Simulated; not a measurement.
**GeH₆O₄Si: single points with varied inputs**

Aim: run GeH₆O₄Si under a spread of inputs, and see what each costs and gives.

Computed with an electronic-structure code, Gaussian basis. Level: the settings change from run to run.

### 1 The molecule

The geometry comes from an earlier relaxation with PBE0-D4 in a triple-zeta def2 set; it is a stationary point, not always the lowest conformer.

12 atoms, charge 0, spin multiplicity 1.

Atoms are counted from 1 here; the program's logs count them from 0.

Bond lengths: O1–Si2 1.632 Å, O1–H7 0.958 Å, Si2–O3 1.634 Å, Si2–O4 1.635 Å, Si2–O5 1.617 Å, O3–H8 0.958 Å, O4–H9 0.958 Å, O5–Ge6 1.783 Å, Ge6–H10 1.534 Å, Ge6–H11 1.535 Å, Ge6–H12 1.535 Å. Angles: Si2–O1–H7 116.3°, O1–Si2–O3 106.7°, O1–Si2–O4 106.0°, O1–Si2–O5 115.2°, O3–Si2–O4 114.8°, O3–Si2–O5 105.8°, O4–Si2–O5 108.6°, Si2–O3–H8 116.9°, Si2–O4–H9 116.5°, Si2–O5–Ge6 131.2°, O5–Ge6–H10 104.9°, O5–Ge6–H11 109.1°, O5–Ge6–H12 108.1°, H10–Ge6–H11 111.5°, H10–Ge6–H12 111.4°, H11–Ge6–H12 111.6°.

As a file:

```
O    -1.8937   -0.8645   -0.5300
Si   -0.7535   -0.2914    0.4873
O     0.2569   -1.5346    0.8097
O    -1.5598    0.2908    1.7846
O     0.1755    0.8869   -0.1150
Ge    1.6656    0.8251   -1.0926
H    -2.7224   -0.3843   -0.5534
H    -0.1432   -2.3938    0.9482
H    -1.0907    0.9215    2.3320
H     1.7642    2.2080   -1.7495
H     1.5318   -0.2882   -2.1413
H     2.8464    0.5696   -0.1460
```

### 2 B97M-V/def2-TZVP

Options: charge +1, multiplicity 2.

File in.yaml:

```yaml
crystal:
  periodic: [false, false, false]
  atoms:
    - {symbol: O, position_ang: [-1.893729, -0.864539, -0.529983]}
    - {symbol: Si, position_ang: [-0.753543, -0.291443, 0.487332]}
    - {symbol: O, position_ang: [0.256915, -1.534632, 0.809678]}
    - {symbol: O, position_ang: [-1.559812, 0.290767, 1.784606]}
    - {symbol: O, position_ang: [0.175497, 0.886920, -0.114978]}
    - {symbol: Ge, position_ang: [1.665590, 0.825099, -1.092634]}
    - {symbol: H, position_ang: [-2.722362, -0.384317, -0.553445]}
    - {symbol: H, position_ang: [-0.143213, -2.393848, 0.948242]}
    - {symbol: H, position_ang: [-1.090674, 0.921490, 2.331974]}
    - {symbol: H, position_ang: [1.764173, 2.208012, -1.749522]}
    - {symbol: H, position_ang: [1.531759, -0.288239, -2.141295]}
    - {symbol: H, position_ang: [2.846399, 0.569630, -0.145974]}
basis:
  gaussian: {orbitals: def2-TZVP}
total_charge: 1
magnetization: {spin_polarized: true, initial_magnetization: 1}
hamiltonian: {xc: {name: B97M-V}}
```

The run is started by

```sh
$ dft run in.yaml --threads 4 --pin off --events-out ev --progress --plain --max-ram 11315MiB
```

The log of the run:

```text
Functional definition: B97M-V
  name "B97M-V"
  cite "Mardirossian & Head-Gordon, J. Chem. Phys. 142, 074111 (2015) doi:10.1063/1.4907719"
  cite "Becke, J. Chem. Phys. 107, 8554 (1997) doi:10.1063/1.475007"
  cite "Vydrov & Van Voorhis, J. Chem. Phys. 133, 244103 (2010) doi:10.1063/1.3521275"
  # Of w^i u^j: cxij and so on, Table III.
  parameter cx00 = 1.000
  parameter cx01 = 1.308
  parameter cx02 = 1.901
  parameter cx10 = 0.416
  parameter cx11 = 3.070
  parameter css00 = 1.000
  parameter css02 = -1.855
  parameter css10 = -5.668
  parameter css32 = -20.497
  parameter css42 = -20.364
  parameter cos00 = 1.000
  parameter cos01 = 1.573
  parameter cos03 = -6.298
  parameter cos10 = 2.535
  parameter cos32 = -6.427
  parameter b = 6.0
  parameter c = 0.01
  gx(w, u) = cx00 + cx01*u + cx02*u^2 + (cx10 + cx11*u)*w
  gss(w, u) = css00 + css02*u^2 + css10*w + (css32*w^3 + css42*w^4)*u^2
  gos(w, u) = cos00 + cos01*u + cos03*u^3 + cos10*w + cos32*w^3*u^2
  exchange = spin_sum(e_x_unif_s*gx(b97_w, b97_u_x))
  correlation = spin_sum(e_c_pw_mod_same_spin*gss(b97_w, b97_u_same))
      + integral(e_c_pw_mod_opposite_spin*gos(b97_w_opposite, b97_u_opposite)) + vv10(b, c)
1478 factors; their error is unknown
mean field evaluation 1: about -72635.5165 eV, gradient 9.5e1 eV
mean field evaluation 2: about -72210.5083 eV, gradient 2.6e2 eV
mean field evaluation 4: about -72657.6272 eV, gradient 4.3e1 eV
mean field evaluation 8: about -72666.1240 eV, gradient 1.2e1 eV
mean field evaluation 16: about -72666.8781 eV, gradient 2.0e-1 eV
mean field evaluation 32: about -72666.8540 eV, gradient 2.2e-4 eV
mean field evaluation 64: about -72665.8401 eV, gradient 5.6e0 eV
mean field -72666.85401935 eV, -2670.4576298485 hartree, gradient 1.3e-5 eV, S^2 0.753973; 8 other end points of the search recorded, 0 dependent functions left out
reference -72666.85408383 eV, -2670.4576322179 hartree; 42, 41 occupied and 203, 204 virtual orbitals, 1478 factors
Total energy: -72666.85408383 eV, -2670.4576322179 hartree
```

Wall time 26 s (4 threads of Intel Xeon 6975P-C, shared host); peak memory 1.1 GiB.

⟨S²⟩ 0.754.

### 3 wB97/def2-mTZVPP

This run has charge -1, multiplicity 2, atoms shaken by 0.15 Å.

File in.yaml:

```yaml
crystal:
  periodic: [false, false, false]
  atoms:
    - {symbol: O, position_ang: [-1.960025, -0.739159, -0.595314]}
    - {symbol: Si, position_ang: [-0.795839, -0.420359, 0.437965]}
    - {symbol: O, position_ang: [0.264944, -1.579859, 0.728303]}
    - {symbol: O, position_ang: [-1.595219, 0.122409, 1.675299]}
    - {symbol: O, position_ang: [0.095000, 0.888242, -0.104983]}
    - {symbol: Ge, position_ang: [1.524618, 1.035682, -1.050556]}
    - {symbol: H, position_ang: [-2.656097, -0.330972, -0.544714]}
    - {symbol: H, position_ang: [-0.098332, -2.409492, 1.178132]}
    - {symbol: H, position_ang: [-1.046116, 0.673320, 2.311236]}
    - {symbol: H, position_ang: [1.493319, 2.428552, -1.568136]}
    - {symbol: H, position_ang: [1.662534, -0.507798, -2.246387]}
    - {symbol: H, position_ang: [2.827597, 0.780308, -0.203830]}
basis:
  gaussian: {orbitals: def2-mTZVPP}
total_charge: -1
magnetization: {spin_polarized: true, initial_magnetization: 1}
hamiltonian: {xc: {name: wB97}}
```

The command is unchanged.

The log of the run:

```text
Functional definition: wB97
  name "wB97"
  cite "Chai & Head-Gordon, J. Chem. Phys. 128, 084106 (2008) doi:10.1063/1.2834918"
  cite "Becke, J. Chem. Phys. 107, 8554 (1997) doi:10.1063/1.475007"
  parameter omega = 0.4/bohr
  parameter cx1 = 1.13116
  parameter cx2 = -2.74915
  parameter cx3 = 12.0900
  parameter cx4 = -5.71642
  parameter css1 = -2.55352
  parameter css2 = 11.8926
  parameter css3 = -26.9452
  parameter css4 = 17.0927
  parameter cos1 = 3.99051
  parameter cos2 = -17.0066
  parameter cos3 = 1.07292
  parameter cos4 = 8.88211
  # The coefficients of nought are those of the uniform gas.
  exchange = spin_sum(e_x_unif_sr(omega)*poly(b97_u_x, 1, cx1, cx2, cx3, cx4)) + exact_x_lr(omega)
  correlation = spin_sum(e_c_pw_same_spin*poly(b97_u_same, 1, css1, css2, css3, css4))
      + integral(e_c_pw_opposite_spin*poly(b97_u_opposite, 1, cos1, cos2, cos3, cos4))
1539 factors; their error is unknown
661 factors; integrals over basis functions are off by at most 1.6e-5 eV
mean field evaluation 1: about -72682.5526 eV, gradient 4.5e1 eV
mean field evaluation 2: about -72682.8622 eV, gradient 4.7e1 eV
mean field evaluation 4: about -72688.8719 eV, gradient 2.5e0 eV
mean field evaluation 8: about -72688.9031 eV, gradient 1.5e-1 eV
mean field evaluation 16: about -72688.8992 eV, gradient 1.7e0 eV
mean field evaluation 32: about -72689.0341 eV, gradient 6.4e-6 eV
mean field -72689.03406283 eV, -2671.2727314119 hartree, gradient 6.4e-6 eV, S^2 0.759130; 4 other end points of the search recorded, 0 dependent functions left out
reference -72689.03405478 eV, -2671.2727311164 hartree; 43, 42 occupied and 146, 147 virtual orbitals, 1539 factors
Total energy: -72689.03405478 eV, -2671.2727311164 hartree
```

Wall time 24 s (4 threads of Intel Xeon 6975P-C, shared host); peak memory 1.2 GiB.

⟨S²⟩ 0.759.

### 4 r2SCAN0/def2-SVPD

This run has charge +1, multiplicity 2, restricted open-shell orbitals, D3(BJ) dispersion, high accuracy.

File in.yaml:

```yaml
crystal:
  periodic: [false, false, false]
  atoms:
    - {symbol: O, position_ang: [-1.893729, -0.864539, -0.529983]}
    - {symbol: Si, position_ang: [-0.753543, -0.291443, 0.487332]}
    - {symbol: O, position_ang: [0.256915, -1.534632, 0.809678]}
    - {symbol: O, position_ang: [-1.559812, 0.290767, 1.784606]}
    - {symbol: O, position_ang: [0.175497, 0.886920, -0.114978]}
    - {symbol: Ge, position_ang: [1.665590, 0.825099, -1.092634]}
    - {symbol: H, position_ang: [-2.722362, -0.384317, -0.553445]}
    - {symbol: H, position_ang: [-0.143213, -2.393848, 0.948242]}
    - {symbol: H, position_ang: [-1.090674, 0.921490, 2.331974]}
    - {symbol: H, position_ang: [1.764173, 2.208012, -1.749522]}
    - {symbol: H, position_ang: [1.531759, -0.288239, -2.141295]}
    - {symbol: H, position_ang: [2.846399, 0.569630, -0.145974]}
basis:
  gaussian: {orbitals: def2-SVPD}
total_charge: 1
magnetization: {spin_polarized: false, initial_magnetization: 1}
hamiltonian: {xc: {name: r2SCAN0}, dispersion: d3bj}
accuracy: high
output: {forces: true}
```

Launched as before.

The log of the run:

```text
Warning: the engine holds no damping parameters fitted to this dispersion correction and functional, so the run takes those fitted to r2scan0 beside the three-body term, which d3bj leaves out (hamiltonian.dispersion, under Limitations)
Functional definition: r2SCAN0
  name "r2SCAN0"
  cite "Bursch, Neugebauer, Ehlert & Grimme, J. Chem. Phys. 156, 134105 (2022) doi:10.1063/5.0086040"
  cite "Furness, Kaplan, Ning, Perdew & Sun, J. Phys. Chem. Lett. 11, 8208 (2020) doi:10.1021/acs.jpclett.0c02405"
  cite "Furness, Kaplan, Ning, Perdew & Sun, J. Phys. Chem. Lett. 11, 9248 (2020) doi:10.1021/acs.jpclett.0c03077"
  parent r2scan
  parameter a = 0.25
  parameter k0 = 0.174
  parameter k1 = 0.065
  parameter a1 = 4.9479
  exchange = (1 - a)*r2scan_x(k0 = k0, k1 = k1, a1 = a1) + a*exact_x
  correlation = r2scan_c
3941 factors; integrals over basis functions are off by at most 4.6e-9 eV
mean field evaluation 1: about -72630.2093 eV, gradient 1.1e2 eV
mean field evaluation 2: about -72630.3819 eV, gradient 1.1e2 eV
mean field evaluation 4: about -72650.3034 eV, gradient 3.1e1 eV
mean field evaluation 8: about -72653.9199 eV, gradient 1.8e1 eV
mean field evaluation 16: about -72654.7931 eV, gradient 2.7e-1 eV
mean field evaluation 32: about -72654.7820 eV, gradient 1.4e0 eV
mean field evaluation 64: about -72608.8967 eV, gradient 8.6e1 eV
mean field evaluation 96: about -72654.7466 eV, gradient 8.4e-1 eV
mean field -72654.79387636 eV, -2670.0144277681 hartree, gradient 1.0e-7 eV, S^2 0.750000; 9 other end points of the search recorded, 0 dependent functions left out
the calculation of the forces begins
reference -72654.79388208 eV, -2670.0144279783 hartree; 42, 41 occupied and 160, 161 virtual orbitals, 3941 factors
Total energy: -72654.88268229 eV, -2670.0176913258 hartree
Atom 0 at    -1.893729    -0.864539    -0.529983 Å, force     0.341167     0.553561    -0.462514 eV/Å
Atom 1 at    -0.753543    -0.291443     0.487332 Å, force    -1.338406    -2.287415     2.155280 eV/Å
Atom 2 at     0.256915    -1.534632     0.809678 Å, force    -0.023405     0.485210    -0.446459 eV/Å
Atom 3 at    -1.559812     0.290767     1.784606 Å, force     0.465741     0.337299    -0.543439 eV/Å
Atom 4 at     0.175497     0.886920    -0.114978 Å, force     0.407808     0.834992    -0.912587 eV/Å
Atom 5 at     1.665590     0.825099    -1.092634 Å, force     0.940483     1.183884    -1.132674 eV/Å
Atom 6 at    -2.722362    -0.384317    -0.553445 Å, force    -0.464888    -0.075785    -0.110364 eV/Å
Atom 7 at    -0.143213    -2.393848     0.948242 Å, force     0.136846    -0.201136     0.172275 eV/Å
Atom 8 at    -1.090674     0.921490     2.331974 Å, force    -0.186315     0.022739     0.456481 eV/Å
Atom 9 at     1.764173     2.208012    -1.749522 Å, force    -0.104554    -0.234395     0.286355 eV/Å
Atom 10 at     1.531759    -0.288239    -2.141295 Å, force    -0.158979    -0.351685     0.280399 eV/Å
Atom 11 at     2.846399     0.569630    -0.145974 Å, force    -0.015499    -0.267268     0.257247 eV/Å
Dipole moment:     0.122259     0.137589    -0.092842 e Å
```

It took 68 s on 4 threads of Intel Xeon 6975P-C, shared host; peak memory 2 GiB.

Largest force 3.416 eV/Å.

### 5 RPA/def2-SVP

Set apart from the defaults: charge +1, multiplicity 2, a point charge of -1.00 e beside it, correlated electrons set to outside_noble_gas, high accuracy, the search for lower states set to off.

in.yaml, as its differences from that of step 4:

```diff
@@ -16,7 +16,8 @@
 basis:
-  gaussian: {orbitals: def2-SVPD}
+  gaussian: {orbitals: def2-SVP, point_charges: [{charge: -1.00, position_ang: [5.587, -0.010, 0.579]}]}
 total_charge: 1
-magnetization: {spin_polarized: false, initial_magnetization: 1}
-hamiltonian: {xc: {name: r2SCAN0}, dispersion: d3bj}
+magnetization: {spin_polarized: true, initial_magnetization: 1}
+hamiltonian: {xc: {name: HF}}
+correlation: {method: rpa, electrons: outside_noble_gas}
 accuracy: high
-output: {forces: true}
+scf: {lower_state_search: off}
```

The command is unchanged.

The log of the run:

```text
Functional definition: HF
  name "HF"
  cite "Fock, Z. Phys. 61, 126 (1930) doi:10.1007/BF01340294"
  parent pbe
  exchange = exact_x
  correlation = 0
these checks for a lower state are left out or cut short: stability, starts, cluster_reference, orbital_swaps, neighbouring_geometries, increment
2947 factors; integrals over basis functions are off by at most 1.0e-8 eV
mean field evaluation 1: about -72550.1968 eV, gradient 5.4e1 eV
mean field evaluation 2: about -72550.3071 eV, gradient 5.4e1 eV
mean field evaluation 4: about -72561.6118 eV, gradient 5.2e0 eV
mean field evaluation 8: about -72561.8367 eV, gradient 8.1e-1 eV
mean field evaluation 16: about -72561.8604 eV, gradient 2.0e-8 eV
mean field -72561.86040246 eV, -2666.5991855949 hartree, gradient 4.1e-8 eV, S^2 0.777549; 0 other end points of the search recorded, 0 dependent functions left out
23 core orbitals not correlated: weight in the atoms' cores, before any rotation towards them, 0.995 or more for the frozen orbitals, at most 0.005 for the correlated occupied ones
reference -72561.86040246 eV, -2666.5991855949 hartree; 19, 18 occupied and 94, 95 virtual orbitals, 2947 factors
Total energy: -72589.68518291 eV, -2667.6217274162 hartree
Checks for a lower state left out: stability, starts, cluster_reference, orbital_swaps, neighbouring_geometries, increment
```

It took 6 s on 4 threads of Intel Xeon 6975P-C, shared host; peak memory 0.84 GiB.

⟨S²⟩ 0.778.

### 6 wB97X-V/def2-TZVPP

Set apart from the defaults: a grid of angular degree 23.

in.yaml, as its differences from that of step 5:

```diff
@@ -16,8 +16,4 @@
 basis:
-  gaussian: {orbitals: def2-SVP, point_charges: [{charge: -1.00, position_ang: [5.587, -0.010, 0.579]}]}
-total_charge: 1
-magnetization: {spin_polarized: true, initial_magnetization: 1}
-hamiltonian: {xc: {name: HF}}
-correlation: {method: rpa, electrons: outside_noble_gas}
-accuracy: high
-scf: {lower_state_search: off}
+  gaussian: {orbitals: def2-TZVPP, final_grid: {core_spheres: 8, valence_spheres: 7, degree: 23}}
+hamiltonian: {xc: {name: wB97X-V}}
+output: {forces: true}
```

Same command.

The log of the run:

```text
Functional definition: wB97X-V
  name "wB97X-V"
  cite "Mardirossian & Head-Gordon, Phys. Chem. Chem. Phys. 16, 9904 (2014) doi:10.1039/C3CP54374A"
  cite "Becke, J. Chem. Phys. 107, 8554 (1997) doi:10.1063/1.475007"
  cite "Vydrov & Van Voorhis, J. Chem. Phys. 133, 244103 (2010) doi:10.1063/1.3521275"
  parameter omega = 0.3/bohr
  parameter cx = 0.167
  parameter cx1 = 0.603
  parameter cx2 = 1.194
  parameter css0 = 0.556
  parameter css1 = -0.257
  parameter cos0 = 1.219
  parameter cos1 = -1.850
  parameter b = 6.0
  parameter c = 0.01
  exchange = spin_sum(e_x_unif_sr(omega)*poly(b97_u_x, 1 - cx, cx1, cx2)) + cx*exact_x_sr(omega) + exact_x_lr(omega)
  correlation = spin_sum(e_c_pw_same_spin*poly(b97_u_same, css0, css1))
      + integral(e_c_pw_opposite_spin*poly(b97_u_opposite, cos0, cos1)) + vv10(b, c)
1638 factors; their error is unknown
346 factors; integrals over basis functions are off by at most 5.5e-6 eV
mean field evaluation 1: about -72671.7694 eV, gradient 8.6e1 eV
mean field evaluation 2: about -72671.2611 eV, gradient 9.0e1 eV
mean field evaluation 4: about -72682.8441 eV, gradient 3.6e0 eV
mean field evaluation 8: about -72682.8724 eV, gradient 7.9e-2 eV
mean field evaluation 16: about -72683.0682 eV, gradient 1.5e-4 eV
mean field -72683.06824735 eV, -2671.0534917371 hartree, gradient 5.0e-5 eV, S^2 0.000000; 0 other end points of the search recorded, 0 dependent functions left out
the calculation of the forces begins
reference -72683.06824552 eV, -2671.0534916697 hartree; 42, 42 occupied and 256, 256 virtual orbitals, 1638 factors
Total energy: -72683.06824552 eV, -2671.0534916697 hartree
Atom 0 at    -1.893729    -0.864539    -0.529983 Å, force    -0.118002    -0.019252    -0.083981 eV/Å
Atom 1 at    -0.753543    -0.291443     0.487332 Å, force     0.033076     0.057464    -0.017822 eV/Å
Atom 2 at     0.256915    -1.534632     0.809678 Å, force     0.064217    -0.125627     0.030213 eV/Å
Atom 3 at    -1.559812     0.290767     1.784606 Å, force    -0.033812     0.054866     0.119610 eV/Å
Atom 4 at     0.175497     0.886920    -0.114978 Å, force     0.048930     0.061255    -0.041810 eV/Å
Atom 5 at     1.665590     0.825099    -1.092634 Å, force     0.053084     0.017569    -0.030668 eV/Å
Atom 6 at    -2.722362    -0.384317    -0.553445 Å, force    -0.001754    -0.022899    -0.018697 eV/Å
Atom 7 at    -0.143213    -2.393848     0.948242 Å, force     0.030233    -0.006956     0.002167 eV/Å
Atom 8 at    -1.090674     0.921490     2.331974 Å, force    -0.026912    -0.001950     0.009305 eV/Å
Atom 9 at     1.764173     2.208012    -1.749522 Å, force     0.002767    -0.058401     0.022723 eV/Å
Atom 10 at     1.531759    -0.288239    -2.141295 Å, force    -0.001834     0.037989     0.046649 eV/Å
Atom 11 at     2.846399     0.569630    -0.145974 Å, force    -0.049993     0.005943    -0.037688 eV/Å
Dipole moment:     0.051764     0.092544     0.023274 e Å
```

Run time: 7 s. Hardware: 4 threads of Intel Xeon 6975P-C, shared host; peak memory 1.3 GiB.

Largest force 0.146 eV/Å, dipole 0.52 D.

### 7 r2SCANh/aug-cc-pVDZ

in.yaml, as its differences from that of step 6:

```diff
@@ -16,4 +16,4 @@
 basis:
-  gaussian: {orbitals: def2-TZVPP, final_grid: {core_spheres: 8, valence_spheres: 7, degree: 23}}
-hamiltonian: {xc: {name: wB97X-V}}
+  gaussian: {orbitals: aug-cc-pVDZ}
+hamiltonian: {xc: {name: r2SCANh}}
 output: {forces: true}
```

Same command.

The log of the run:

```text
Functional definition: r2SCANh
  name "r2SCANh"
  cite "Bursch, Neugebauer, Ehlert & Grimme, J. Chem. Phys. 156, 134105 (2022) doi:10.1063/5.0086040"
  cite "Furness, Kaplan, Ning, Perdew & Sun, J. Phys. Chem. Lett. 11, 8208 (2020) doi:10.1021/acs.jpclett.0c02405"
  cite "Furness, Kaplan, Ning, Perdew & Sun, J. Phys. Chem. Lett. 11, 9248 (2020) doi:10.1021/acs.jpclett.0c03077"
  parent r2scan
  parameter a = 0.1
  parameter k0 = 0.174
  parameter k1 = 0.065
  parameter a1 = 4.9479
  exchange = (1 - a)*r2scan_x(k0 = k0, k1 = k1, a1 = a1) + a*exact_x
  correlation = r2scan_c
1853 factors; their error is unknown
mean field evaluation 1: about -72665.5410 eV, gradient 9.9e1 eV
mean field evaluation 2: about -72635.6478 eV, gradient 1.6e2 eV
mean field evaluation 4: about -72681.5386 eV, gradient 1.2e1 eV
mean field evaluation 8: about -72681.7848 eV, gradient 5.4e-2 eV
mean field evaluation 16: about -72681.8572 eV, gradient 5.7e-5 eV
mean field -72681.85720997 eV, -2671.0089869342 hartree, gradient 5.7e-5 eV, S^2 0.000000; 0 other end points of the search recorded, 0 dependent functions left out
the calculation of the forces begins
reference -72681.85723418 eV, -2671.0089878240 hartree; 42, 42 occupied and 167, 167 virtual orbitals, 1853 factors
Total energy: -72681.85723418 eV, -2671.0089878240 hartree
Atom 0 at    -1.893729    -0.864539    -0.529983 Å, force    -0.718079    -0.460894    -0.647985 eV/Å
Atom 1 at    -0.753543    -0.291443     0.487332 Å, force     0.017979    -0.029369    -0.000274 eV/Å
Atom 2 at     0.256915    -1.534632     0.809678 Å, force     0.726186    -0.769302     0.155653 eV/Å
Atom 3 at    -1.559812     0.290767     1.784606 Å, force    -0.611607     0.351527     0.793392 eV/Å
Atom 4 at     0.175497     0.886920    -0.114978 Å, force     0.314535     0.969787    -0.145584 eV/Å
Atom 5 at     1.665590     0.825099    -1.092634 Å, force     0.392254    -0.066213    -0.255036 eV/Å
Atom 6 at    -2.722362    -0.384317    -0.553445 Å, force    -0.061681     0.038670     0.004701 eV/Å
Atom 7 at    -0.143213    -2.393848     0.948242 Å, force    -0.038312    -0.062184     0.014082 eV/Å
Atom 8 at    -1.090674     0.921490     2.331974 Å, force     0.043060     0.048533     0.038560 eV/Å
Atom 9 at     1.764173     2.208012    -1.749522 Å, force    -0.015831    -0.050313     0.032849 eV/Å
Atom 10 at     1.531759    -0.288239    -2.141295 Å, force    -0.004715     0.025138     0.033828 eV/Å
Atom 11 at     2.846399     0.569630    -0.145974 Å, force    -0.043789     0.004619    -0.024186 eV/Å
Dipole moment:     0.054107     0.094202     0.019866 e Å
```

Wall time 7 s (4 threads of Intel Xeon 6975P-C, shared host); peak memory 0.89 GiB.

Largest force 1.071 eV/Å, dipole 0.53 D.

[end of part 1 of 2]
